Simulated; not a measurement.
**WS2Cl2: a spread of methods and bases**

Aim: run WS2Cl2 under a spread of inputs, and see what each costs and gives.

Method: the settings change from run to run; program: unnamed code, Gaussian basis.

## Step 1: The geometry

The structure was relaxed beforehand with PBE0-D4 in a triple-zeta def2 set. W takes a core potential in def2 sets; no spin-orbit term is included.

SMILES `[S]=[W](=[S])([Cl])[Cl]`, 5 atoms, charge 0, spin multiplicity 1.

Atoms are counted from 1 here; the program's logs count them from 0.

Bond lengths: S1–W2 2.110 Å, W2–S3 2.110 Å, W2–Cl4 2.241 Å, W2–Cl5 2.241 Å. Angles: S1–W2–S3 108.1°, S1–W2–Cl4 108.9°, S1–W2–Cl5 108.9°, S3–W2–Cl4 108.9°, S3–W2–Cl5 108.9°, Cl4–W2–Cl5 112.9°.

## Step 2: PBEsol/def2-TZVPP

This run has high accuracy.

in.yaml reads:

```yaml
crystal:
  periodic: [false, false, false]
  atoms:
    - {symbol: S, position_ang: [-0.562638, -0.432496, 1.978881]}
    - {symbol: W, position_ang: [0.009893, -0.014667, -0.008402]}
    - {symbol: S, position_ang: [1.856677, -0.967728, -0.372746]}
    - {symbol: Cl, position_ang: [-1.530579, -0.857911, -1.401236]}
    - {symbol: Cl, position_ang: [0.276549, 2.199001, -0.237895]}
basis:
  gaussian: {orbitals: def2-TZVPP}
hamiltonian: {xc: {name: PBEsol}}
accuracy: high
```

On the command line:

```
> dft run in.yaml --threads 4 --pin off --events-out ev --progress --plain --max-ram 10444MiB
```

What it wrote:

```text
Functional definition: PBEsol
  name "PBEsol"
  cite "Perdew et al., Phys. Rev. Lett. 100, 136406 (2008) doi:10.1103/PhysRevLett.100.136406"
  cite "Perdew, Burke & Ernzerhof, Phys. Rev. Lett. 77, 3865 (1996) doi:10.1103/PhysRevLett.77.3865"
  parent pbesol
  exchange = pbesol_x
  correlation = pbesol_c
3515 factors; integrals over basis functions are off by at most 2.5e-8 eV
mean field evaluation 1: about -48455.4150 eV, gradient 3.1e1 eV
mean field evaluation 2: about -48447.7579 eV, gradient 6.5e1 eV
mean field evaluation 4: about -48457.3024 eV, gradient 1.4e1 eV
mean field evaluation 8: about -48457.6954 eV, gradient 6.4e-1 eV
mean field evaluation 16: about -48457.6963 eV, gradient 5.6e-4 eV
mean field -48457.69630040 eV, -1780.7874932333 hartree, gradient 3.7e-8 eV, S^2 0.000000; 0 other end points of the search recorded, 0 dependent functions left out
reference -48457.69630346 eV, -1780.7874933458 hartree; 40, 40 occupied and 184, 184 virtual orbitals, 3515 factors
Total energy: -48457.69630346 eV, -1780.7874933458 hartree
```

Run time: 10 s. Hardware: 4 threads of Intel Xeon Platinum 8259CL at 2.50GHz, shared host; peak memory 1.1 GiB.

## Step 3: HSE06/def2-TZVPP

This run has finite nuclei, D4 dispersion.

Edit in.yaml of step 2 so:

```diff
@@ -9,4 +9,4 @@
 basis:
-  gaussian: {orbitals: def2-TZVPP}
-hamiltonian: {xc: {name: PBEsol}}
-accuracy: high
+  gaussian: {orbitals: def2-TZVPP, nuclear_model: gaussian}
+hamiltonian: {xc: {name: HSE06}, dispersion: d4}
+output: {forces: true}
```

Same command.

What it wrote (excerpt; [...] marks lines left out):

```text
Functional definition: HSE06
  name "HSE06"
  cite "Heyd, Scuseria & Ernzerhof, J. Chem. Phys. 118, 8207 (2003) doi:10.1063/1.1564060"
  cite "Krukau, Vydrov, Izmaylov & Scuseria, J. Chem. Phys. 125, 224106 (2006) doi:10.1063/1.2404663"
  cite "Heyd & Scuseria, J. Chem. Phys. 120, 7274 (2004) doi:10.1063/1.1668634"
  cite "Ernzerhof & Perdew, J. Chem. Phys. 109, 3313 (1998) doi:10.1063/1.476928"
  cite "Perdew, Burke & Ernzerhof, Phys. Rev. Lett. 77, 3865 (1996) doi:10.1103/PhysRevLett.77.3865"
  parent pbe
[...]
  # The whole range is PBE's own exchange, as in plane waves. The composition of these papers is wPBEh.
[...]
1680 factors; their error is unknown
83 factors; integrals over basis functions are off by at most 2.8e-7 eV
[...]
mean field -48532.62963836 eV, -1783.5412426117 hartree, gradient 6.0e-5 eV, S^2 0.000000; 0 other end points of the search recorded, 0 dependent functions left out
[...]
reference -48532.62967655 eV, -1783.5412440152 hartree; 40, 40 occupied and 184, 184 virtual orbitals, 1680 factors
Total energy: -48532.87352293 eV, -1783.5502052044 hartree
Atom 0 at    -0.562638    -0.432496     1.978881 Å, force     0.002123    -0.000880    -0.000965 eV/Å
Atom 1 at     0.009893    -0.014667    -0.008402 Å, force    -0.005853     0.006351    -0.007471 eV/Å
Atom 2 at     1.856677    -0.967728    -0.372746 Å, force    -0.001256    -0.000135     0.002180 eV/Å
Atom 3 at    -1.530579    -0.857911    -1.401236 Å, force     0.005576     0.002506     0.005091 eV/Å
Atom 4 at     0.276549     2.199001    -0.237895 Å, force    -0.000590    -0.007841     0.001165 eV/Å
Dipole moment:    -0.081088     0.087235    -0.103269 e Å
```

It took 6.5 s on 4 threads of Intel Xeon Platinum 8259CL at 2.50GHz, shared host; peak memory 0.9 GiB.

Largest force 0.011 eV/Å, dipole 0.76 D.

## Step 4: SVWN5/ANO-RCC-VTZP

Set apart from the defaults: charge +1, multiplicity 2, atoms shaken by 0.15 Å.

in.yaml reads:

```yaml
crystal:
  periodic: [false, false, false]
  atoms:
    - {symbol: S, position_ang: [-0.485554, -0.301731, 2.097298]}
    - {symbol: W, position_ang: [-0.059638, -0.058291, 0.023248]}
    - {symbol: S, position_ang: [1.739420, -0.962075, -0.308106]}
    - {symbol: Cl, position_ang: [-1.608664, -0.614431, -1.474768]}
    - {symbol: Cl, position_ang: [0.656681, 2.453160, -0.332947]}
basis:
  gaussian: {orbitals: ANO-RCC-VTZP}
total_charge: 1
magnetization: {spin_polarized: true, initial_magnetization: 1}
hamiltonian: {xc: {name: SVWN5}}
output: {forces: true}
```

Launched as before.

What it wrote (excerpt; [...] marks lines left out):

```text
Functional definition: SVWN5
  name "SVWN5"
  cite "Dirac, Proc. Camb. Phil. Soc. 26, 376 (1930) doi:10.1017/S0305004100016108"
  cite "Slater, Phys. Rev. 81, 385 (1951) doi:10.1103/PhysRev.81.385"
  cite "Vosko, Wilk & Nusair, Can. J. Phys. 58, 1200 (1980) doi:10.1139/p80-159"
[...]
2304 factors; their error is unknown
[...]
mean field -485753.97932007 eV, -17851.1294841398 hartree, gradient 1.3e-5 eV, S^2 0.756333; 8 other end points of the search recorded, 0 dependent functions left out
[...]
reference -485753.97937926 eV, -17851.1294863150 hartree; 70, 69 occupied and 170, 171 virtual orbitals, 2304 factors
Total energy: -485753.97937926 eV, -17851.1294863150 hartree
Relativity: scalar
Atom 0 at    -0.485554    -0.301731     2.097298 Å, force     0.092387    -0.285420    -0.310024 eV/Å
Atom 1 at    -0.059638    -0.058291     0.023248 Å, force    -1.296082     4.868501    -1.097557 eV/Å
Atom 2 at     1.739420    -0.962075    -0.308106 Å, force     1.526883    -1.175171    -0.068311 eV/Å
Atom 3 at    -1.608664    -0.614431    -1.474768 Å, force     0.739534     0.021601     0.931417 eV/Å
Atom 4 at     0.656681     2.453160    -0.332947 Å, force    -1.062722    -3.429512     0.544476 eV/Å
Dipole moment:     0.094804    -0.327872     0.191703 e Å
```

Wall time 24 s (4 threads of Intel Xeon Platinum 8259CL at 2.50GHz, shared host); peak memory 1.2 GiB.

Largest force 5.156 eV/Å, ⟨S²⟩ 0.756.

## Step 5: wB97X/def2-mTZVPP

Options: unrestricted orbitals.

in.yaml reads:

```yaml
crystal:
  periodic: [false, false, false]
  atoms:
    - {symbol: S, position_ang: [-0.562638, -0.432496, 1.978881]}
    - {symbol: W, position_ang: [0.009893, -0.014667, -0.008402]}
    - {symbol: S, position_ang: [1.856677, -0.967728, -0.372746]}
    - {symbol: Cl, position_ang: [-1.530579, -0.857911, -1.401236]}
    - {symbol: Cl, position_ang: [0.276549, 2.199001, -0.237895]}
basis:
  gaussian: {orbitals: def2-mTZVPP}
magnetization: {spin_polarized: true, initial_magnetization: 0}
hamiltonian: {xc: {name: wB97X}}
output: {forces: true}
```

Launched as before.

What it wrote (excerpt; [...] marks lines left out):

```text
Functional definition: wB97X
  name "wB97X"
  cite "Chai & Head-Gordon, J. Chem. Phys. 128, 084106 (2008) doi:10.1063/1.2834918"
  cite "Becke, J. Chem. Phys. 107, 8554 (1997) doi:10.1063/1.475007"
[...]
  # The coefficients of nought are those of the uniform gas.
[...]
      + exact_x_lr(omega)
[...]
      + integral(e_c_pw_opposite_spin*poly(b97_u_opposite, 1, cos1, cos2, cos3, cos4))
1374 factors; integrals over basis functions are off by at most 1.8e-4 eV
342 factors; integrals over basis functions are off by at most 1.0e-5 eV
[...]
mean field -48547.45065740 eV, -1784.0859050156 hartree, gradient 5.1e-5 eV, S^2 0.000000; 1 other end points of the search recorded, 0 dependent functions left out
[...]
reference -48547.45062690 eV, -1784.0859038947 hartree; 40, 40 occupied and 104, 104 virtual orbitals, 1374 factors
Total energy: -48547.45062690 eV, -1784.0859038947 hartree
Atom 0 at    -0.562638    -0.432496     1.978881 Å, force    -0.035599     0.014894     0.016184 eV/Å
Atom 1 at     0.009893    -0.014667    -0.008402 Å, force     0.326942    -0.351691     0.416387 eV/Å
Atom 2 at     1.856677    -0.967728    -0.372746 Å, force     0.019081     0.002792    -0.037112 eV/Å
Atom 3 at    -1.530579    -0.857911    -1.401236 Å, force    -0.333511    -0.134652    -0.312532 eV/Å
Atom 4 at     0.276549     2.199001    -0.237895 Å, force     0.023087     0.468657    -0.082927 eV/Å
Dipole moment:    -0.055845     0.060076    -0.071118 e Å
```

Run time: 14 s. Hardware: 4 threads of Intel Xeon Platinum 8259CL at 2.50GHz, shared host; peak memory 0.9 GiB.

Largest force 0.636 eV/Å, dipole 0.52 D, ⟨S²⟩ 0.000.

## Step 6: B2GP-PLYP/def2-SVP

Options: atoms shaken by 0.03 Å.

in.yaml reads:

```yaml
crystal:
  periodic: [false, false, false]
  atoms:
    - {symbol: S, position_ang: [-0.591461, -0.420965, 1.974511]}
    - {symbol: W, position_ang: [0.030586, -0.056891, 0.010828]}
    - {symbol: S, position_ang: [1.923092, -0.923145, -0.373539]}
    - {symbol: Cl, position_ang: [-1.511008, -0.870386, -1.366331]}
    - {symbol: Cl, position_ang: [0.290338, 2.191534, -0.222035]}
basis:
  gaussian: {orbitals: def2-SVP}
hamiltonian: {xc: {name: B2GP-PLYP}}
```

Launched as before.

What it wrote (excerpt; [...] marks lines left out):

```text
Functional definition: B2GP-PLYP
  name "B2GP-PLYP"
  cite "Karton, Tarnopolsky, Lamère, Schatz & Martin, J. Phys. Chem. A 112, 12868 (2008) doi:10.1021/jp801805p"
  cite "Becke, Phys. Rev. A 38, 3098 (1988) doi:10.1103/PhysRevA.38.3098"
  cite "Lee, Yang & Parr, Phys. Rev. B 37, 785 (1988) doi:10.1103/PhysRevB.37.785"
[...]
949 factors; integrals over basis functions are off by at most 9.4e-4 eV
[...]
mean field -48495.84444162 eV, -1782.1894115654 hartree, gradient 2.1e-6 eV, S^2 0.000000; 0 other end points of the search recorded, 0 dependent functions left out
20 core orbitals not correlated: weight in the atoms' cores, before any rotation towards them, 1.000 or more for the frozen orbitals, at most 0.000 for the correlated occupied ones
reference -48495.84457755 eV, -1782.1894165610 hartree; 20, 20 occupied and 64, 64 virtual orbitals, 949 factors
second order -30.12839913 eV of doubles, -0.00000000 eV of singles
Total energy: -48506.69080124 eV, -1782.5880079297 hartree
```

Run time: 2.8 s. Hardware: 4 threads of Intel Xeon Platinum 8259CL at 2.50GHz, shared host.

## Step 7: PBE0/def2-TZVPP

Set apart from the defaults: multiplicity 3.

in.yaml reads:

```yaml
crystal:
  periodic: [false, false, false]
  atoms:
    - {symbol: S, position_ang: [-0.562638, -0.432496, 1.978881]}
    - {symbol: W, position_ang: [0.009893, -0.014667, -0.008402]}
    - {symbol: S, position_ang: [1.856677, -0.967728, -0.372746]}
    - {symbol: Cl, position_ang: [-1.530579, -0.857911, -1.401236]}
    - {symbol: Cl, position_ang: [0.276549, 2.199001, -0.237895]}
basis:
  gaussian: {orbitals: def2-TZVPP}
magnetization: {spin_polarized: true, initial_magnetization: 2}
hamiltonian: {xc: {name: PBE0}}
```

Same command.

What it wrote:

```text
Functional definition: PBE0
  name "PBE0"
  cite "Adamo & Barone, J. Chem. Phys. 110, 6158 (1999) doi:10.1063/1.478522"
  cite "Perdew, Burke & Ernzerhof, Phys. Rev. Lett. 77, 3865 (1996) doi:10.1103/PhysRevLett.77.3865"
  parent pbe
  parameter a = 0.25
  parameter kappa = 0.804
  parameter beta = 0.06672455060314922
  exchange = (1 - a)*pbe_x(kappa = kappa, mu = beta*pi^2/3) + a*exact_x
  correlation = pbe_c(beta = beta)
1680 factors; their error is unknown
mean field evaluation 1: about -48530.2328 eV, gradient 1.4e1 eV
mean field evaluation 2: about -48530.5917 eV, gradient 1.2e1 eV
mean field evaluation 4: about -48531.1345 eV, gradient 2.5e0 eV
mean field evaluation 8: about -48531.1651 eV, gradient 1.6e-1 eV
mean field evaluation 16: about -48531.2581 eV, gradient 1.8e-3 eV
mean field evaluation 32: about -48531.2581 eV, gradient 8.9e-5 eV
mean field -48531.25813256 eV, -1783.4908407034 hartree, gradient 8.5e-6 eV, S^2 2.019865; 6 other end points of the search recorded, 0 dependent functions left out
reference -48531.25816129 eV, -1783.4908417591 hartree; 41, 39 occupied and 183, 185 virtual orbitals, 1680 factors
Total energy: -48531.25816129 eV, -1783.4908417591 hartree
```

Run time: 31 s. Hardware: 4 threads of Intel Xeon Platinum 8259CL at 2.50GHz, shared host; peak memory 1.6 GiB.

⟨S²⟩ 2.020.

## Step 8: revPBE/def2-TZVPP

This run has atoms shaken by 0.03 Å, a grid of angular degree 23, D3(BJ) dispersion.

in.yaml reads:

```yaml
crystal:
  periodic: [false, false, false]
  atoms:
    - {symbol: S, position_ang: [-0.503770, -0.404387, 1.963311]}
    - {symbol: W, position_ang: [-0.029918, -0.026799, -0.056865]}
    - {symbol: S, position_ang: [1.824633, -0.926984, -0.345147]}
    - {symbol: Cl, position_ang: [-1.525347, -0.866548, -1.430428]}
    - {symbol: Cl, position_ang: [0.300956, 2.212620, -0.232173]}
basis:
  gaussian: {orbitals: def2-TZVPP, final_grid: {core_spheres: 8, valence_spheres: 7, degree: 23}}
hamiltonian: {xc: {name: revPBE}, dispersion: d3bj}
```

Launched as before.

What it wrote:

```text
Functional definition: revPBE
  name "revPBE"
  cite "Zhang & Yang, Phys. Rev. Lett. 80, 890 (1998) doi:10.1103/PhysRevLett.80.890"
  cite "Perdew, Burke & Ernzerhof, Phys. Rev. Lett. 77, 3865 (1996) doi:10.1103/PhysRevLett.77.3865"
  parameter kappa = 1.245
  parameter beta = 0.06672455060314922
  exchange = pbe_x(kappa = kappa, mu = beta*pi^2/3)
  correlation = pbe_c(beta = beta)
1491 factors; their error is unknown
mean field evaluation 1: about -48540.9315 eV, gradient 3.1e1 eV
mean field evaluation 2: about -48535.1429 eV, gradient 5.9e1 eV
mean field evaluation 4: about -48542.9049 eV, gradient 1.3e1 eV
mean field evaluation 8: about -48543.2794 eV, gradient 3.2e-1 eV
mean field evaluation 16: about -48543.2543 eV, gradient 2.1e-4 eV
mean field -48543.25431116 eV, -1783.9316921355 hartree, gradient 4.2e-5 eV, S^2 0.000000; 0 other end points of the search recorded, 0 dependent functions left out
reference -48543.25436382 eV, -1783.9316940709 hartree; 40, 40 occupied and 184, 184 virtual orbitals, 1491 factors
Total energy: -48543.82821995 eV, -1783.9527828947 hartree
```

It took 1.6 s on 4 threads of Intel Xeon Platinum 8259CL at 2.50GHz, shared host.

## Step 9: PBEsol/x2c-TZVPPall

Set apart from the defaults: a point charge of -1.00 e beside it, D4 dispersion.

in.yaml reads:

```yaml
crystal:
  periodic: [false, false, false]
  atoms:
    - {symbol: S, position_ang: [-0.562638, -0.432496, 1.978881]}
    - {symbol: W, position_ang: [0.009893, -0.014667, -0.008402]}
    - {symbol: S, position_ang: [1.856677, -0.967728, -0.372746]}
    - {symbol: Cl, position_ang: [-1.530579, -0.857911, -1.401236]}
    - {symbol: Cl, position_ang: [0.276549, 2.199001, -0.237895]}
basis:
  gaussian: {orbitals: x2c-TZVPPall, point_charges: [{charge: -1.00, position_ang: [4.676, -0.601, 0.787]}]}
hamiltonian: {xc: {name: PBEsol}, dispersion: d4}
```

Same command.

What it wrote:

```text
Functional definition: PBEsol
  name "PBEsol"
  cite "Perdew et al., Phys. Rev. Lett. 100, 136406 (2008) doi:10.1103/PhysRevLett.100.136406"
  cite "Perdew, Burke & Ernzerhof, Phys. Rev. Lett. 77, 3865 (1996) doi:10.1103/PhysRevLett.77.3865"
  parent pbesol
  exchange = pbesol_x
  correlation = pbesol_c
1969 factors; their error is unknown
mean field evaluation 1: about -485972.6508 eV, gradient 4.6e1 eV
mean field evaluation 2: about -485950.6104 eV, gradient 9.3e1 eV
mean field evaluation 4: about -485976.3607 eV, gradient 1.5e1 eV
mean field evaluation 8: about -485976.8537 eV, gradient 5.2e-1 eV
mean field evaluation 16: about -485976.8352 eV, gradient 2.2e-3 eV
mean field -485976.83522931 eV, -17859.3192877472 hartree, gradient 3.2e-5 eV, S^2 0.000000; 0 other end points of the search recorded, 0 dependent functions left out
reference -485976.83528298 eV, -17859.3192897195 hartree; 70, 70 occupied and 195, 195 virtual orbitals, 1969 factors
Total energy: -485976.93611798 eV, -17859.3229953374 hartree
Relativity: scalar
```

Wall time 4.4 s (4 threads of Intel Xeon Platinum 8259CL at 2.50GHz, shared host); peak memory 0.65 GiB.

## Step 10: B3LYP5/def2-mTZVP

Edit in.yaml of step 9 so:

```diff
@@ -9,3 +9,4 @@
 basis:
-  gaussian: {orbitals: x2c-TZVPPall, point_charges: [{charge: -1.00, position_ang: [4.676, -0.601, 0.787]}]}
-hamiltonian: {xc: {name: PBEsol}, dispersion: d4}
+  gaussian: {orbitals: def2-mTZVP}
+hamiltonian: {xc: {name: B3LYP5}}
+output: {forces: true}
```

The command is unchanged.

What it wrote (excerpt; [...] marks lines left out):

```text
Functional definition: B3LYP5
  name "B3LYP5"
  cite "Stephens, Devlin, Chabalowski & Frisch, J. Phys. Chem. 98, 11623 (1994) doi:10.1021/j100096a001"
  cite "Becke, Phys. Rev. A 38, 3098 (1988) doi:10.1103/PhysRevA.38.3098"
  cite "Lee, Yang & Parr, Phys. Rev. B 37, 785 (1988) doi:10.1103/PhysRevB.37.785"
  cite "Vosko, Wilk & Nusair, Can. J. Phys. 58, 1200 (1980) doi:10.1139/p80-159"
[...]
1164 factors; integrals over basis functions are off by at most 2.5e-4 eV
[...]
mean field -48541.92827651 eV, -1783.8829612610 hartree, gradient 5.4e-5 eV, S^2 0.000000; 0 other end points of the search recorded, 0 dependent functions left out
[...]
reference -48541.92854229 eV, -1783.8829710281 hartree; 40, 40 occupied and 84, 84 virtual orbitals, 1164 factors
Total energy: -48541.92854229 eV, -1783.8829710281 hartree
Atom 0 at    -0.562638    -0.432496     1.978881 Å, force    -0.283222    -0.187198     0.931870 eV/Å
Atom 1 at     0.009893    -0.014667    -0.008402 Å, force    -0.099697     0.107315    -0.127029 eV/Å
Atom 2 at     1.856677    -0.967728    -0.372746 Å, force     0.867842    -0.441852    -0.187144 eV/Å
Atom 3 at    -1.530579    -0.857911    -1.401236 Å, force    -0.578781    -0.308090    -0.525376 eV/Å
Atom 4 at     0.276549     2.199001    -0.237895 Å, force     0.093857     0.829826    -0.092321 eV/Å
Dipole moment:    -0.061904     0.066593    -0.078834 e Å
```

It took 3 s on 4 threads of Intel Xeon Platinum 8259CL at 2.50GHz, shared host.

Largest force 0.992 eV/Å, dipole 0.58 D.

## Step 11: The runs in one table

| level | charge | multiplicity | geometry | functions | energy (eV) | time |
| --- | --- | --- | --- | --- | --- | --- |
| PBEsol/def2-TZVPP | 0 | 1 | relaxed | 224 | -48457.696 | 10 s |
| HSE06/def2-TZVPP | 0 | 1 | relaxed | 224 | -48532.874 | 6.5 s |
| SVWN5/ANO-RCC-VTZP | 1 | 2 | shaken | 240 | -485753.979 | 24 s |
| wB97X/def2-mTZVPP | 0 | 1 | relaxed | 144 | -48547.451 | 14 s |
| B2GP-PLYP/def2-SVP | 0 | 1 | shaken | 104 | -48506.691 | 2.8 s |
| PBE0/def2-TZVPP | 0 | 3 | relaxed | 224 | -48531.258 | 31 s |
| revPBE/def2-TZVPP | 0 | 1 | shaken | 224 | -48543.828 | 1.6 s |
| PBEsol/x2c-TZVPPall | 0 | 1 | relaxed, point charge | 265 | -485976.936 | 4.4 s |
| B3LYP5/def2-mTZVP | 0 | 1 | relaxed | 124 | -48541.929 | 3 s |

## Step 12: Results

| quantity | value |
| --- | --- |
| runs | 9 |
| quickest | revPBE/def2-TZVPP, 1.6 s |
| slowest | PBE0/def2-TZVPP, 31 s |
| spread of total energies, same state and geometry | 89.8 eV |
| dipole, same state and geometry | 0.52 to 0.76 D |

What this shows: Run time spans a factor of 19, from revPBE/def2-TZVPP to PBE0/def2-TZVPP. The jobs differ in tasks and options as well as level. At the PBE0-D4/def2-TZVP geometry and in the same state, runs without warnings or point charges leave forces up to 0.99 eV/Å (B3LYP5/def2-mTZVP). At that geometry and state the dipole changes by 45 % between the lowest and highest value.
